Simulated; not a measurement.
# BGe (quartet): wave-function methods side by side at distance Ge1–B2 = 1.610 Å, cc-pVDZ

Aim: climb from Hartree-Fock through coupled cluster and multireference methods for BGe (quartet) at one geometry and basis, and see what each rung misses.

Method: cc-pVDZ, core rule «outside noble gas», up to 15 orbitals frozen; program: unnamed code, Gaussian basis.

Plan: UHF; CCSD(T) on ROHF; CCSD(T) on UHF; BCCD(T) on ROHF; CISD; CCSDT(Q) on ROHF; CCSDT(Q) on UHF; CASSCF and MRCISD+Q, 5 electrons in 5 orbitals; CASSCF and NEVPT2, 5 electrons in 5 orbitals; CASSCF and MRCISD+Q, 7 electrons in 8 orbitals; CASSCF and MRCISD+Q(relaxed), 7 electrons in 8 orbitals; CASSCF and NEVPT2, 7 electrons in 8 orbitals; Full CI.

16 further runs of the same task are left out: 1 for a known fault of the program, 11 that didn't finish, 4 set aside as unsound or not needed.

## 1. The geometry

The geometry derives from a PBE0/def2-TZVP stationary point (not a proven minimum). One bond is set to the value named and the two fragments are kept rigid. No spin-orbit coupling is included. The filled d shell of Ge may be among the frozen orbitals whatever the setting's name suggests; the logs give the count.

2 atoms, charge 0, spin multiplicity 4.

Atoms are counted from 1 here; the program's logs count them from 0.

Bond lengths: Ge1–B2 1.610 Å.

Geometry (Å):

```csv
atom,x (Å),y (Å),z (Å)
Ge1,0.0000,0.0000,0.0000
B2,0.0000,0.0000,1.6100
```

In the tables R marks a restricted open-shell determinant and U an unrestricted one; 'pair' is the active space of 5 electrons in 5 orbitals; 'valence' is the active space of 7 electrons in 8 orbitals; energies count from the table's Hartree-Fock row.

## 2. UHF

Input file in.yaml:

```yaml
crystal:
  periodic: [false, false, false]
  atoms:
    - {symbol: Ge, position_ang: [0.000000, 0.000000, 0.000000]}
    - {symbol: B, position_ang: [0.000000, 0.000000, 1.610000]}
basis:
  gaussian: {orbitals: cc-pVDZ}
magnetization: {spin_polarized: true, initial_magnetization: 3}
hamiltonian: {xc: hf}
output: {orbitals: {seedname: orbitals}}
```

On the command line:

```bash
$ dft run in.yaml --threads 1 --pin off --events-out ev --progress --plain --max-ram 2393MiB
```

Standard output:

```text
Functional definition: HF
  name "HF"
  cite "Fock, Z. Phys. 61, 126 (1930) doi:10.1007/BF01340294"
  parent pbe
  exchange = exact_x
  correlation = 0
462 factors; integrals over basis functions are off by at most 1.1e-3 eV
mean field evaluation 1: about -57138.1041 eV, gradient 5.9e0 eV
mean field evaluation 2: about -57138.1758 eV, gradient 5.9e0 eV
mean field evaluation 4: about -57138.9042 eV, gradient 1.9e0 eV
mean field evaluation 8: about -57139.1713 eV, gradient 2.0e-1 eV
mean field evaluation 16: about -57138.2362 eV, gradient 4.5e0 eV
mean field evaluation 32: about -57137.1420 eV, gradient 6.6e0 eV
mean field -57139.17278516 eV, -2099.8258695323 hartree, gradient 1.0e-5 eV, S^2 3.755196; 0 other end points of the search recorded, 0 dependent functions left out
reference -57139.17278516 eV, -2099.8258695323 hartree; 20, 17 occupied and 21, 24 virtual orbitals, 462 factors
Total energy: -57139.17278516 eV, -2099.8258695323 hartree
```

Wall time 1.3 s (1 thread of Arm Neoverse N1, shared host).

From the report: ⟨S²⟩ of the determinant 3.755 (pure quartet: 3.75).

## 3. CCSD(T) on ROHF

Input file in.yaml:

```yaml
crystal:
  periodic: [false, false, false]
  atoms:
    - {symbol: Ge, position_ang: [0.000000, 0.000000, 0.000000]}
    - {symbol: B, position_ang: [0.000000, 0.000000, 1.610000]}
basis:
  gaussian: {orbitals: cc-pVDZ}
magnetization: {spin_polarized: false, initial_magnetization: 3}
correlation: {method: ccsd_t, electrons: outside_noble_gas}
```

Launched as before.

Standard output (excerpt; [...] marks lines left out):

```text
Functional definition: HF
  name "HF"
  cite "Fock, Z. Phys. 61, 126 (1930) doi:10.1007/BF01340294"
  parent pbe
[...]
462 factors; integrals over basis functions are off by at most 1.1e-3 eV
[...]
mean field -57139.13427546 eV, -2099.8244543269 hartree, gradient 4.3e-6 eV, S^2 3.750000; 6 other end points of the search recorded, 0 dependent functions left out
[...]
determinant -57139.13427546 eV, -2099.8244543269 hartree, with singles and doubles -57142.47004204 eV, -2099.9470414878 hartree
determinant -57137.37797621 eV, -2099.7599115201 hartree, with singles and doubles -57140.87572407 eV, -2099.8884513829 hartree
15 core orbitals not correlated: weight in the atoms' cores, before any rotation towards them, 0.997 or more for the frozen orbitals, at most 0.002 for the correlated occupied ones
reference -57139.13427546 eV, -2099.8244543269 hartree; 5, 2 occupied and 21, 24 virtual orbitals, 462 factors
second order -2.57780923 eV of doubles, -0.02103263 eV of singles
cycle   1  -3.33544199 eV  change    3.2e-4 eV  update   9.0e-4
[...]
cycle   7  -3.33555858 eV  change   -6.1e-6 eV  update   6.4e-6
perturbative correction -0.13216716 eV, -0.0048570536 hartree
Total energy: -57142.60200120 eV, -2099.9518908974 hartree
```

It took 4.8 s on 1 thread of Arm Neoverse N1, shared host.

From the report: correlation -3.4677 eV; T1 0.042; largest double amplitude 0.06.

## 4. CCSD(T) on UHF

in.yaml, as its differences from that of step 3:

```diff
@@ -7,3 +7,3 @@
   gaussian: {orbitals: cc-pVDZ}
-magnetization: {spin_polarized: false, initial_magnetization: 3}
+magnetization: {spin_polarized: true, initial_magnetization: 3}
 correlation: {method: ccsd_t, electrons: outside_noble_gas}
```

Launched as before.

Standard output (excerpt; [...] marks lines left out):

```text
Functional definition: HF
  name "HF"
  cite "Fock, Z. Phys. 61, 126 (1930) doi:10.1007/BF01340294"
  parent pbe
[...]
462 factors; integrals over basis functions are off by at most 1.1e-3 eV
[...]
mean field -57139.17278516 eV, -2099.8258695323 hartree, gradient 3.5e-6 eV, S^2 3.755196; 5 other end points of the search recorded, 0 dependent functions left out
determinant -57139.17278516 eV, -2099.8258695323 hartree, with singles and doubles -57142.47571613 eV, -2099.9472500067 hartree
determinant -57137.51440007 eV, -2099.7649250043 hartree, with singles and doubles -57140.88697265 eV, -2099.8888647605 hartree
15 core orbitals not correlated: weight in the atoms' cores, before any rotation towards them, 0.997 or more for the frozen orbitals, at most 0.002 for the correlated occupied ones
reference -57139.17278516 eV, -2099.8258695323 hartree; 5, 2 occupied and 21, 24 virtual orbitals, 462 factors
second order -2.56061916 eV of doubles, -0.00000000 eV of singles
cycle   1  -3.30258555 eV  change    3.5e-4 eV  update   9.8e-4
[...]
cycle   7  -3.30277605 eV  change   -4.9e-6 eV  update   6.1e-6
perturbative correction -0.13211820 eV, -0.0048552542 hartree
Total energy: -57142.60767941 eV, -2099.9520995676 hartree
```

Run time: 2.7 s. Hardware: 1 thread of Arm Neoverse N1, shared host.

From the report: ⟨S²⟩ of the determinant 3.755 (pure quartet: 3.75); correlation -3.4349 eV; T1 0.041; largest double amplitude 0.06.

## 5. BCCD(T) on ROHF

Input file in.yaml:

```yaml
crystal:
  periodic: [false, false, false]
  atoms:
    - {symbol: Ge, position_ang: [0.000000, 0.000000, 0.000000]}
    - {symbol: B, position_ang: [0.000000, 0.000000, 1.610000]}
basis:
  gaussian: {orbitals: cc-pVDZ}
magnetization: {spin_polarized: false, initial_magnetization: 3}
correlation: {method: bccd_t, electrons: outside_noble_gas}
```

The command is unchanged.

Standard output (excerpt; [...] marks lines left out):

```text
Functional definition: HF
  name "HF"
  cite "Fock, Z. Phys. 61, 126 (1930) doi:10.1007/BF01340294"
  parent pbe
[...]
462 factors; integrals over basis functions are off by at most 1.1e-3 eV
[...]
mean field -57139.13427546 eV, -2099.8244543269 hartree, gradient 4.3e-6 eV, S^2 3.750000; 6 other end points of the search recorded, 0 dependent functions left out
[...]
determinant -57139.13427546 eV, -2099.8244543269 hartree, with singles and doubles -57142.47004204 eV, -2099.9470414878 hartree
determinant -57137.37797621 eV, -2099.7599115201 hartree, with singles and doubles -57140.87572407 eV, -2099.8884513829 hartree
15 core orbitals not correlated: weight in the atoms' cores, before any rotation towards them, 0.997 or more for the frozen orbitals, at most 0.002 for the correlated occupied ones
reference -57139.13427546 eV, -2099.8244543269 hartree; 5, 2 occupied and 21, 24 virtual orbitals, 462 factors
second order -2.57780923 eV of doubles, -0.02103263 eV of singles
cycle   1  -3.33536215 eV  change    4.0e-4 eV  update   1.3e-2
[...]
cycle   9  -3.32786241 eV  change    2.2e-6 eV  update   8.1e-6
perturbative correction -0.14130873 eV, -0.0051930001 hartree
Total energy: -57142.60344661 eV, -2099.9519440150 hartree
```

Wall time 4.9 s (1 thread of Arm Neoverse N1, shared host).

From the report: correlation -3.4692 eV; largest double amplitude 0.06.

## 6. CISD

in.yaml, as its differences from that of step 5:

```diff
@@ -8,2 +8,2 @@
 magnetization: {spin_polarized: false, initial_magnetization: 3}
-correlation: {method: bccd_t, electrons: outside_noble_gas}
+correlation: {active_space: {ras: {orbitals: [2, 3, 21], electrons: 7, max_holes: 2, max_particles: 2}, fixed_orbitals: true}}
```

Same command.

Standard output:

```text
Functional definition: HF
  name "HF"
  cite "Fock, Z. Phys. 61, 126 (1930) doi:10.1007/BF01340294"
  parent pbe
  exchange = exact_x
  correlation = 0
462 factors; integrals over basis functions are off by at most 1.1e-3 eV
mean field evaluation 1: about -57137.9780 eV, gradient 7.1e0 eV
mean field evaluation 2: about -57138.0361 eV, gradient 7.2e0 eV
mean field evaluation 4: about -57138.9028 eV, gradient 2.2e0 eV
mean field evaluation 8: about -57139.1213 eV, gradient 7.4e-1 eV
mean field evaluation 16: about -57139.1343 eV, gradient 4.3e-6 eV
mean field evaluation 32: about -57137.3780 eV, gradient 1.3e-2 eV
mean field evaluation 64: about -57136.1802 eV, gradient 1.3e1 eV
mean field -57139.13427546 eV, -2099.8244543269 hartree, gradient 4.3e-6 eV, S^2 3.750000; 6 other end points of the search recorded, 0 dependent functions left out
reference -57139.13427546 eV, -2099.8244543269 hartree; 20, 17 occupied and 21, 24 virtual orbitals, 462 factors
state -57142.36743613 eV, -2099.9432707899 hartree
Total energy: -57142.36743613 eV, -2099.9432707899 hartree
```

It took 3.6 s on 1 thread of Arm Neoverse N1, shared host.

From the report: 6,478 determinants.

## 7. CCSDT(Q) on ROHF

in.yaml, as its differences from that of step 6:

```diff
@@ -8,2 +8,2 @@
 magnetization: {spin_polarized: false, initial_magnetization: 3}
-correlation: {active_space: {ras: {orbitals: [2, 3, 21], electrons: 7, max_holes: 2, max_particles: 2}, fixed_orbitals: true}}
+correlation: {method: ccsdt_q, electrons: outside_noble_gas}
```

Launched as before.

Standard output (excerpt; [...] marks lines left out):

```text
Functional definition: HF
  name "HF"
  cite "Fock, Z. Phys. 61, 126 (1930) doi:10.1007/BF01340294"
  parent pbe
[...]
771 factors; integrals over basis functions are off by at most 1.6e-7 eV
[...]
mean field -57139.13435860 eV, -2099.8244573823 hartree, gradient 5.2e-6 eV, S^2 3.750000; 5 other end points of the search recorded, 0 dependent functions left out
[...]
determinant -57139.13435860 eV, -2099.8244573823 hartree, with singles and doubles -57142.47013032 eV, -2099.9470447319 hartree
determinant -57137.37805999 eV, -2099.7599145989 hartree, with singles and doubles -57140.87581813 eV, -2099.8884548397 hartree
15 core orbitals not correlated: weight in the atoms' cores, before any rotation towards them, 0.997 or more for the frozen orbitals, at most 0.002 for the correlated occupied ones
reference -57139.13435860 eV, -2099.8244573823 hartree; 5, 2 occupied and 21, 24 virtual orbitals, 771 factors
second order -2.57781300 eV of doubles, -0.02103251 eV of singles
cycle   1  -3.07424414 eV  change   -4.8e-1 eV  update   7.6e-2
[...]
cycle  16  -3.50613271 eV  change   -4.9e-8 eV  update   3.9e-7
perturbative correction -0.00708279 eV, -0.0002602878 hartree
Total energy: -57142.64757411 eV, -2099.9535656708 hartree
```

It took 10 s on 1 thread of Arm Neoverse N1, shared host.

From the report: correlation -3.5132 eV; T1 0.047; largest double amplitude 0.08.

## 8. CCSDT(Q) on UHF

in.yaml, as its differences from that of step 7:

```diff
@@ -7,3 +7,3 @@
   gaussian: {orbitals: cc-pVDZ}
-magnetization: {spin_polarized: false, initial_magnetization: 3}
+magnetization: {spin_polarized: true, initial_magnetization: 3}
 correlation: {method: ccsdt_q, electrons: outside_noble_gas}
```

Launched as before.

Standard output (excerpt; [...] marks lines left out):

```text
Functional definition: HF
  name "HF"
  cite "Fock, Z. Phys. 61, 126 (1930) doi:10.1007/BF01340294"
  parent pbe
[...]
771 factors; integrals over basis functions are off by at most 1.6e-7 eV
[...]
mean field -57139.17286817 eV, -2099.8258725828 hartree, gradient 3.8e-6 eV, S^2 3.755197; 5 other end points of the search recorded, 0 dependent functions left out
determinant -57139.17286817 eV, -2099.8258725828 hartree, with singles and doubles -57142.47580401 eV, -2099.9472532361 hartree
determinant -57137.51448791 eV, -2099.7649282323 hartree, with singles and doubles -57140.88706734 eV, -2099.8888682403 hartree
15 core orbitals not correlated: weight in the atoms' cores, before any rotation towards them, 0.997 or more for the frozen orbitals, at most 0.002 for the correlated occupied ones
reference -57139.17286817 eV, -2099.8258725828 hartree; 5, 2 occupied and 21, 24 virtual orbitals, 771 factors
second order -2.56062315 eV of doubles, -0.00000000 eV of singles
cycle   1  -3.03441703 eV  change   -4.7e-1 eV  update   7.6e-2
[...]
cycle  16  -3.47355645 eV  change   -1.9e-8 eV  update   3.9e-7
perturbative correction -0.00777227 eV, -0.0002856258 hartree
Total energy: -57142.65419690 eV, -2099.9538090539 hartree
```

Wall time 8.5 s (1 thread of Arm Neoverse N1, shared host).

From the report: ⟨S²⟩ of the determinant 3.755 (pure quartet: 3.75); correlation -3.4813 eV; T1 0.047; largest double amplitude 0.08.

## 9. CASSCF and MRCISD+Q, 5 electrons in 5 orbitals

Input file in.yaml:

```yaml
crystal:
  periodic: [false, false, false]
  atoms:
    - {symbol: Ge, position_ang: [0.000000, 0.000000, 0.000000]}
    - {symbol: B, position_ang: [0.000000, 0.000000, 1.610000]}
basis:
  gaussian: {orbitals: cc-pVDZ}
magnetization: {spin_polarized: false, initial_magnetization: 3}
correlation: {method: fic_mrcisd_q, electrons: outside_noble_gas, active_space: {window: {electrons: 5, orbitals: 5}}}
```

Launched as before.

Standard output (excerpt; [...] marks lines left out):

```text
Functional definition: HF
  name "HF"
  cite "Fock, Z. Phys. 61, 126 (1930) doi:10.1007/BF01340294"
  parent pbe
[...]
462 factors; integrals over basis functions are off by at most 1.1e-3 eV
[...]
mean field -57139.13427546 eV, -2099.8244543269 hartree, gradient 4.3e-6 eV, S^2 3.750000; 6 other end points of the search recorded, 0 dependent functions left out
reference -57139.13427546 eV, -2099.8244543269 hartree; 20, 17 occupied and 21, 24 virtual orbitals, 462 factors
state -57139.48519940 eV, -2099.8373505439 hartree
contracted CI cycle   1: correlation 0.00000000 eV, 0.0000000000 hartree, residual 1.09e1 eV
contracted CI cycle   2: correlation -2.70757362 eV, -0.0995014951 hartree, residual 2.03e0 eV
contracted CI cycle   3: correlation -2.82566459 eV, -0.1038412584 hartree, residual 6.07e-1 eV
contracted CI cycle   4: correlation -2.83613759 eV, -0.1042261342 hartree, residual 1.95e-1 eV
contracted CI cycle   5: correlation -2.83726379 eV, -0.1042675211 hartree, residual 7.17e-2 eV
contracted CI cycle   6: correlation -2.83741054 eV, -0.1042729142 hartree, residual 2.33e-2 eV
contracted CI cycle   7: correlation -2.83742610 eV, -0.1042734859 hartree, residual 7.18e-3 eV
contracted CI cycle   8: correlation -2.83742768 eV, -0.1042735438 hartree, residual 2.35e-3 eV
contracted CI cycle   9: correlation -2.83742784 eV, -0.1042735498 hartree, residual 8.08e-4 eV
state -57139.48519940 eV, -2099.8373505439 hartree; corrected -57142.55450271 eV, -2099.9501453601 hartree
Total energy: -57142.55450271 eV, -2099.9501453601 hartree
```

Wall time 4.8 s (1 thread of Arm Neoverse N1, shared host).

From the report: 8 determinants; active occupations 1.96, 1.00, 1.00, 1.00, 0.04.

## 10. CASSCF and NEVPT2, 5 electrons in 5 orbitals

in.yaml, as its differences from that of step 9:

```diff
@@ -8,2 +8,2 @@
 magnetization: {spin_polarized: false, initial_magnetization: 3}
-correlation: {method: fic_mrcisd_q, electrons: outside_noble_gas, active_space: {window: {electrons: 5, orbitals: 5}}}
+correlation: {method: sc_nevpt2, electrons: outside_noble_gas, active_space: {window: {electrons: 5, orbitals: 5}}}
```

Same command.

Standard output:

```text
Functional definition: HF
  name "HF"
  cite "Fock, Z. Phys. 61, 126 (1930) doi:10.1007/BF01340294"
  parent pbe
  exchange = exact_x
  correlation = 0
462 factors; integrals over basis functions are off by at most 1.1e-3 eV
mean field evaluation 1: about -57137.9780 eV, gradient 7.1e0 eV
mean field evaluation 2: about -57138.0361 eV, gradient 7.2e0 eV
mean field evaluation 4: about -57138.9028 eV, gradient 2.2e0 eV
mean field evaluation 8: about -57139.1213 eV, gradient 7.4e-1 eV
mean field evaluation 16: about -57139.1343 eV, gradient 4.3e-6 eV
mean field evaluation 32: about -57137.3780 eV, gradient 1.3e-2 eV
mean field evaluation 64: about -57136.1802 eV, gradient 1.3e1 eV
mean field -57139.13427546 eV, -2099.8244543269 hartree, gradient 4.3e-6 eV, S^2 3.750000; 6 other end points of the search recorded, 0 dependent functions left out
reference -57139.13427546 eV, -2099.8244543269 hartree; 20, 17 occupied and 21, 24 virtual orbitals, 462 factors
state -57139.48519940 eV, -2099.8373505439 hartree
state -57139.48519940 eV, -2099.8373505439 hartree; corrected -57141.72292983 eV, -2099.9195856205 hartree
Total energy: -57141.72292983 eV, -2099.9195856205 hartree
```

Wall time 4.2 s (1 thread of Arm Neoverse N1, shared host).

From the report: 8 determinants; active occupations 1.96, 1.00, 1.00, 1.00, 0.04.

## 11. CASSCF and MRCISD+Q, 7 electrons in 8 orbitals

Input file in.yaml:

```yaml
crystal:
  periodic: [false, false, false]
  atoms:
    - {symbol: Ge, position_ang: [0.000000, 0.000000, 0.000000]}
    - {symbol: B, position_ang: [0.000000, 0.000000, 1.610000]}
basis:
  gaussian: {orbitals: cc-pVDZ}
magnetization: {spin_polarized: false, initial_magnetization: 3}
correlation: {method: fic_mrcisd_q, electrons: outside_noble_gas, active_space: {window: {electrons: 7, orbitals: 8}, shells: [{species: B, l: s, shell: 2}, {species: B, l: p, shell: 2}, {species: Ge, l: s, shell: 4}, {species: Ge, l: p, shell: 4}]}}
```

Same command.

Standard output (excerpt; [...] marks lines left out):

```text
Functional definition: HF
  name "HF"
  cite "Fock, Z. Phys. 61, 126 (1930) doi:10.1007/BF01340294"
  parent pbe
[...]
771 factors; integrals over basis functions are off by at most 1.6e-7 eV
[...]
mean field -57139.13435860 eV, -2099.8244573823 hartree, gradient 5.2e-6 eV, S^2 3.750000; 5 other end points of the search recorded, 0 dependent functions left out
reference -57139.13435860 eV, -2099.8244573823 hartree; 20, 17 occupied and 21, 24 virtual orbitals, 771 factors
state -57140.46819250 eV, -2099.8734748739 hartree
contracted CI cycle   1: correlation 0.00000000 eV, 0.0000000000 hartree, residual 9.49e0 eV
contracted CI cycle   2: correlation -1.99634440 eV, -0.0733643036 hartree, residual 1.91e0 eV
contracted CI cycle   3: correlation -2.06509927 eV, -0.0758909983 hartree, residual 3.63e-1 eV
contracted CI cycle   4: correlation -2.06783575 eV, -0.0759915621 hartree, residual 8.22e-2 eV
contracted CI cycle   5: correlation -2.06797563 eV, -0.0759967027 hartree, residual 2.11e-2 eV
contracted CI cycle   6: correlation -2.06798449 eV, -0.0759970281 hartree, residual 5.03e-3 eV
contracted CI cycle   7: correlation -2.06798496 eV, -0.0759970456 hartree, residual 1.24e-3 eV
contracted CI cycle   8: correlation -2.06798499 eV, -0.0759970466 hartree, residual 2.86e-4 eV
state -57140.46819250 eV, -2099.8734748739 hartree; corrected -57142.64538379 eV, -2099.9534851783 hartree
Total energy: -57142.64538379 eV, -2099.9534851783 hartree
Checks for a lower state left out: starts, orbital_swaps
```

Run time: 7 s. Hardware: 1 thread of Arm Neoverse N1, shared host.

From the report: 400 determinants; active occupations 1.98, 1.93, 1.01, 0.99, 0.99, 0.04, 0.04, 0.02.

## 12. CASSCF and MRCISD+Q(relaxed), 7 electrons in 8 orbitals

Input file in.yaml:

```yaml
crystal:
  periodic: [false, false, false]
  atoms:
    - {symbol: Ge, position_ang: [0.000000, 0.000000, 0.000000]}
    - {symbol: B, position_ang: [0.000000, 0.000000, 1.610000]}
basis:
  gaussian: {orbitals: cc-pVDZ}
magnetization: {spin_polarized: false, initial_magnetization: 3}
correlation: {method: fic_mrcisd_q_relaxed, electrons: outside_noble_gas, active_space: {window: {electrons: 7, orbitals: 8}, shells: [{species: B, l: s, shell: 2}, {species: B, l: p, shell: 2}, {species: Ge, l: s, shell: 4}, {species: Ge, l: p, shell: 4}]}}
```

Same command.

Standard output (excerpt; [...] marks lines left out):

```text
Functional definition: HF
  name "HF"
  cite "Fock, Z. Phys. 61, 126 (1930) doi:10.1007/BF01340294"
  parent pbe
[...]
771 factors; integrals over basis functions are off by at most 1.6e-7 eV
[...]
mean field -57139.13435860 eV, -2099.8244573823 hartree, gradient 5.2e-6 eV, S^2 3.750000; 5 other end points of the search recorded, 0 dependent functions left out
reference -57139.13435860 eV, -2099.8244573823 hartree; 20, 17 occupied and 21, 24 virtual orbitals, 771 factors
state -57140.46819250 eV, -2099.8734748739 hartree
contracted CI cycle   1: correlation 0.00000000 eV, 0.0000000000 hartree, residual 9.49e0 eV
contracted CI cycle   2: correlation -1.99634440 eV, -0.0733643036 hartree, residual 2.05e0 eV
contracted CI cycle   3: correlation -2.07987690 eV, -0.0764340664 hartree, residual 7.58e-1 eV
contracted CI cycle   4: correlation -2.09170377 eV, -0.0768686956 hartree, residual 3.40e-1 eV
contracted CI cycle   5: correlation -2.09454594 eV, -0.0769731437 hartree, residual 1.81e-1 eV
contracted CI cycle   6: correlation -2.09559072 eV, -0.0770115384 hartree, residual 1.06e-1 eV
contracted CI cycle   7: correlation -2.09589175 eV, -0.0770226011 hartree, residual 5.51e-2 eV
contracted CI cycle   8: correlation -2.09596093 eV, -0.0770251434 hartree, residual 2.23e-2 eV
contracted CI cycle   9: correlation -2.09597153 eV, -0.0770255330 hartree, residual 8.30e-3 eV
contracted CI cycle  10: correlation -2.09597301 eV, -0.0770255874 hartree, residual 3.26e-3 eV
contracted CI cycle  11: correlation -2.09597322 eV, -0.0770255951 hartree, residual 1.23e-3 eV
state -57140.46819250 eV, -2099.8734748739 hartree; corrected -57142.67847258 eV, -2099.9547011687 hartree
Total energy: -57142.67847258 eV, -2099.9547011687 hartree
Checks for a lower state left out: starts, orbital_swaps
```

Wall time 7.5 s (1 thread of Arm Neoverse N1, shared host).

From the report: 400 determinants; active occupations 1.98, 1.93, 1.01, 0.99, 0.99, 0.04, 0.04, 0.02.

(Continued in part 2 of 2.)
